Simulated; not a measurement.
# TiH+ (triplet): one geometry, many settings, part 2 of 2

Gaussian basis; the settings change from run to run. The steps go on from the part before.

## (6) CCSDT(Q) on ROHF/def2-SVPD

Contents of in.yaml:

```yaml
crystal:
  periodic: [false, false, false]
  atoms:
    - {symbol: Ti, position_ang: [0.000000, 0.000000, 0.000000]}
    - {symbol: H, position_ang: [0.000000, 0.000000, 1.753968]}
basis:
  gaussian: {orbitals: def2-SVPD}
total_charge: 1
magnetization: {spin_polarized: false, initial_magnetization: 2}
correlation: {method: ccsdt_q, electrons: outside_noble_gas, diis_vectors: 1}
```

The run is started by

```bash
> dft run in.yaml --threads 1 --pin off --events-out ev --progress --plain --max-ram 2393MiB
```

What it wrote:

```text
Functional definition: HF
  name "HF"
  cite "Fock, Z. Phys. 61, 126 (1930) doi:10.1007/BF01340294"
  parent pbe
  exchange = exact_x
  correlation = 0
739 factors; integrals over basis functions are off by at most 2.2e-7 eV
mean field evaluation 1: about -23089.2312 eV, gradient 1.4e1 eV
mean field evaluation 2: about -23089.2425 eV, gradient 1.4e1 eV
mean field evaluation 4: about -23090.8994 eV, gradient 2.3e0 eV
mean field evaluation 8: about -23091.2707 eV, gradient 1.9e0 eV
mean field evaluation 16: about -23092.2226 eV, gradient 5.4e-2 eV
mean field evaluation 32: about -23092.2900 eV, gradient 2.1e-3 eV
mean field evaluation 64: about -23091.2094 eV, gradient 3.7e0 eV
mean field evaluation 96: about -23092.0482 eV, gradient 2.0e-6 eV
mean field evaluation 128: about -23092.2883 eV, gradient 1.8e-1 eV
mean field evaluation 160: about -23090.2663 eV, gradient 1.3e1 eV
mean field evaluation 192: about -23086.9044 eV, gradient 7.7e0 eV
mean field evaluation 224: about -23092.2207 eV, gradient 4.5e0 eV
mean field evaluation 256: about -23091.2233 eV, gradient 3.7e0 eV
mean field evaluation 288: about -23091.6518 eV, gradient 1.8e0 eV
mean field evaluation 320: about -23092.2698 eV, gradient 5.0e-1 eV
mean field evaluation 352: about -23087.1029 eV, gradient 6.3e0 eV
mean field evaluation 384: about -23091.9783 eV, gradient 3.6e-1 eV
mean field evaluation 416: about -23088.7545 eV, gradient 5.4e0 eV
mean field evaluation 448: about -23087.6168 eV, gradient 3.0e-1 eV
mean field evaluation 480: about -23092.1213 eV, gradient 1.5e0 eV
mean field evaluation 512: about -23092.0339 eV, gradient 1.2e0 eV
mean field evaluation 544: about -23091.7842 eV, gradient 3.1e-1 eV
mean field evaluation 576: about -23091.8928 eV, gradient 1.2e0 eV
mean field evaluation 608: about -23091.1344 eV, gradient 2.1e0 eV
mean field evaluation 640: about -23089.1560 eV, gradient 1.9e0 eV
mean field evaluation 672: about -23087.9084 eV, gradient 3.7e-2 eV
mean field evaluation 704: about -23087.9010 eV, gradient 9.2e-1 eV
mean field evaluation 736: about -23087.4677 eV, gradient 1.8e0 eV
mean field evaluation 768: about -23088.0008 eV, gradient 1.1e0 eV
mean field evaluation 800: about -23087.6053 eV, gradient 7.2e-1 eV
mean field evaluation 832: about -23089.5596 eV, gradient 1.4e1 eV
mean field evaluation 864: about -23091.5976 eV, gradient 1.1e1 eV
mean field evaluation 896: about -23092.0328 eV, gradient 1.1e0 eV
mean field evaluation 928: about -23091.9879 eV, gradient 1.5e0 eV
mean field evaluation 960: about -23089.1471 eV, gradient 1.7e-1 eV
mean field evaluation 992: about -23091.4088 eV, gradient 2.9e-4 eV
mean field evaluation 1024: about -23089.1480 eV, gradient 3.7e-1 eV
mean field evaluation 1056: about -23089.2823 eV, gradient 1.4e1 eV
mean field evaluation 1088: about -23092.2225 eV, gradient 6.3e-2 eV
mean field evaluation 1120: about -23092.1559 eV, gradient 1.0e0 eV
mean field evaluation 1152: about -23091.9290 eV, gradient 5.6e-2 eV
mean field evaluation 1184: about -23091.7852 eV, gradient 1.5e-1 eV
mean field evaluation 1216: about -23091.3295 eV, gradient 3.4e0 eV
mean field evaluation 1248: about -23089.1453 eV, gradient 5.6e-4 eV
mean field evaluation 1280: about -23091.7857 eV, gradient 1.3e-3 eV
mean field evaluation 1312: about -23091.9293 eV, gradient 3.3e-2 eV
mean field evaluation 1344: about -23091.4088 eV, gradient 1.1e-3 eV
mean field evaluation 1376: about -23087.9040 eV, gradient 8.3e-1 eV
mean field -23092.29003587 eV, -848.6260063020 hartree, gradient 3.0e-6 eV, S^2 2.000000; 22 other end points of the search recorded, 0 dependent functions left out
[... 5 lines left out ...]
determinant -23092.29003587 eV, -848.6260063020 hartree, with singles and doubles -23093.55883066 eV, -848.6726336503 hartree
determinant -23092.22269987 eV, -848.6235317494 hartree, with singles and doubles -23093.49562950 eV, -848.6703110506 hartree
determinant -23092.04822752 eV, -848.6171200089 hartree, with singles and doubles -23093.44259256 eV, -848.6683619790 hartree
determinant -23091.92930823 eV, -848.6127498055 hartree, with singles and doubles -23093.24738145 eV, -848.6611881029 hartree
determinant -23091.78568517 eV, -848.6074717555 hartree, with singles and doubles -23093.24403712 eV, -848.6610652010 hartree
determinant -23091.40880980 eV, -848.5936218410 hartree, with singles and doubles -23092.91457942 eV, -848.6489578541 hartree
determinant -23090.71646002 eV, -848.5681784560 hartree, with singles and doubles -23092.30414696 eV, -848.6265248747 hartree
determinant -23089.14529629 eV, -848.5104392538 hartree, with singles and doubles -23090.63535912 eV, -848.5651980530 hartree
determinant -23092.29003587 eV, -848.6260063020 hartree, with singles and doubles -23093.55989798 eV, -848.6726728737 hartree
determinant -23092.22269987 eV, -848.6235317494 hartree, with singles and doubles -23093.51924722 eV, -848.6711789860 hartree
determinant -23092.04822752 eV, -848.6171200089 hartree, with singles and doubles -23093.50104360 eV, -848.6705100152 hartree
determinant -23091.92930823 eV, -848.6127498055 hartree, with singles and doubles -23093.24927426 eV, -848.6612576626 hartree
determinant -23091.78568517 eV, -848.6074717555 hartree, with singles and doubles -23093.37927682 eV, -848.6660351685 hartree
determinant -23091.40880980 eV, -848.5936218410 hartree, with singles and doubles -23092.89053940 eV, -848.6480743997 hartree
determinant -23090.71646002 eV, -848.5681784560 hartree, with singles and doubles -23092.30760455 eV, -848.6266519388 hartree
determinant -23089.14529629 eV, -848.5104392538 hartree, with singles and doubles -23090.62300126 eV, -848.5647439097 hartree
9 core orbitals not correlated: weight in the atoms' cores, before any rotation towards them, 0.999 or more for the frozen orbitals, at most 0.000 for the correlated occupied ones
[... 1 line left out ...]
second order -0.91339274 eV of doubles, -0.00401422 eV of singles
[... 349 lines left out ...]
perturbative correction -0.00123591 eV, -0.0000454190 hartree
Total energy: -23093.60695804 eV, -848.6744022989 hartree
```

Run time: 39 s. Hardware: 1 thread of Arm Neoverse V2, shared host.

From the report: correlation -1.3169 eV; T1 0.045; largest double amplitude 0.34.

## (7) All runs side by side

 † marks a result that the program doubts.

| level | correlated | functions | energy (eV) | time |
| --- | --- | --- | --- | --- |
| CCSDT(Q) on UHF/def2-TZVP | outside noble gas | 51 | -23096.6940 | 24 s |
| NEVPT4(SD)(2,3)/def2-SVPD † | outside noble gas | 42 | -23093.5032 | 3.5 s |
| CASCI(4,7)/6-31G* |  | 38 | -23093.4544 | 0.66 s |
| CCSD(T) on UHF/pcseg-2 | outside noble gas | 70 | -23096.8565 | 25 s |
| CCSDT(Q) on ROHF/def2-SVPD | outside noble gas | 42 | -23093.6070 | 39 s |

## (8) Results

This closing draws on all 2 parts.

| quantity | value |
| --- | --- |
| runs | 5 |
| quickest | CASCI(4,7)/6-31G*, 0.66 s |
| slowest | CCSDT(Q) on ROHF/def2-SVPD, 39 s |

What this shows: Total energies in different bases, with other cores or another treatment of relativity can't be set against each other. CCSDT(Q) on ROHF/def2-SVPD took 59 times as long as CASCI(4,7)/6-31G*; the jobs differ in more than the method.
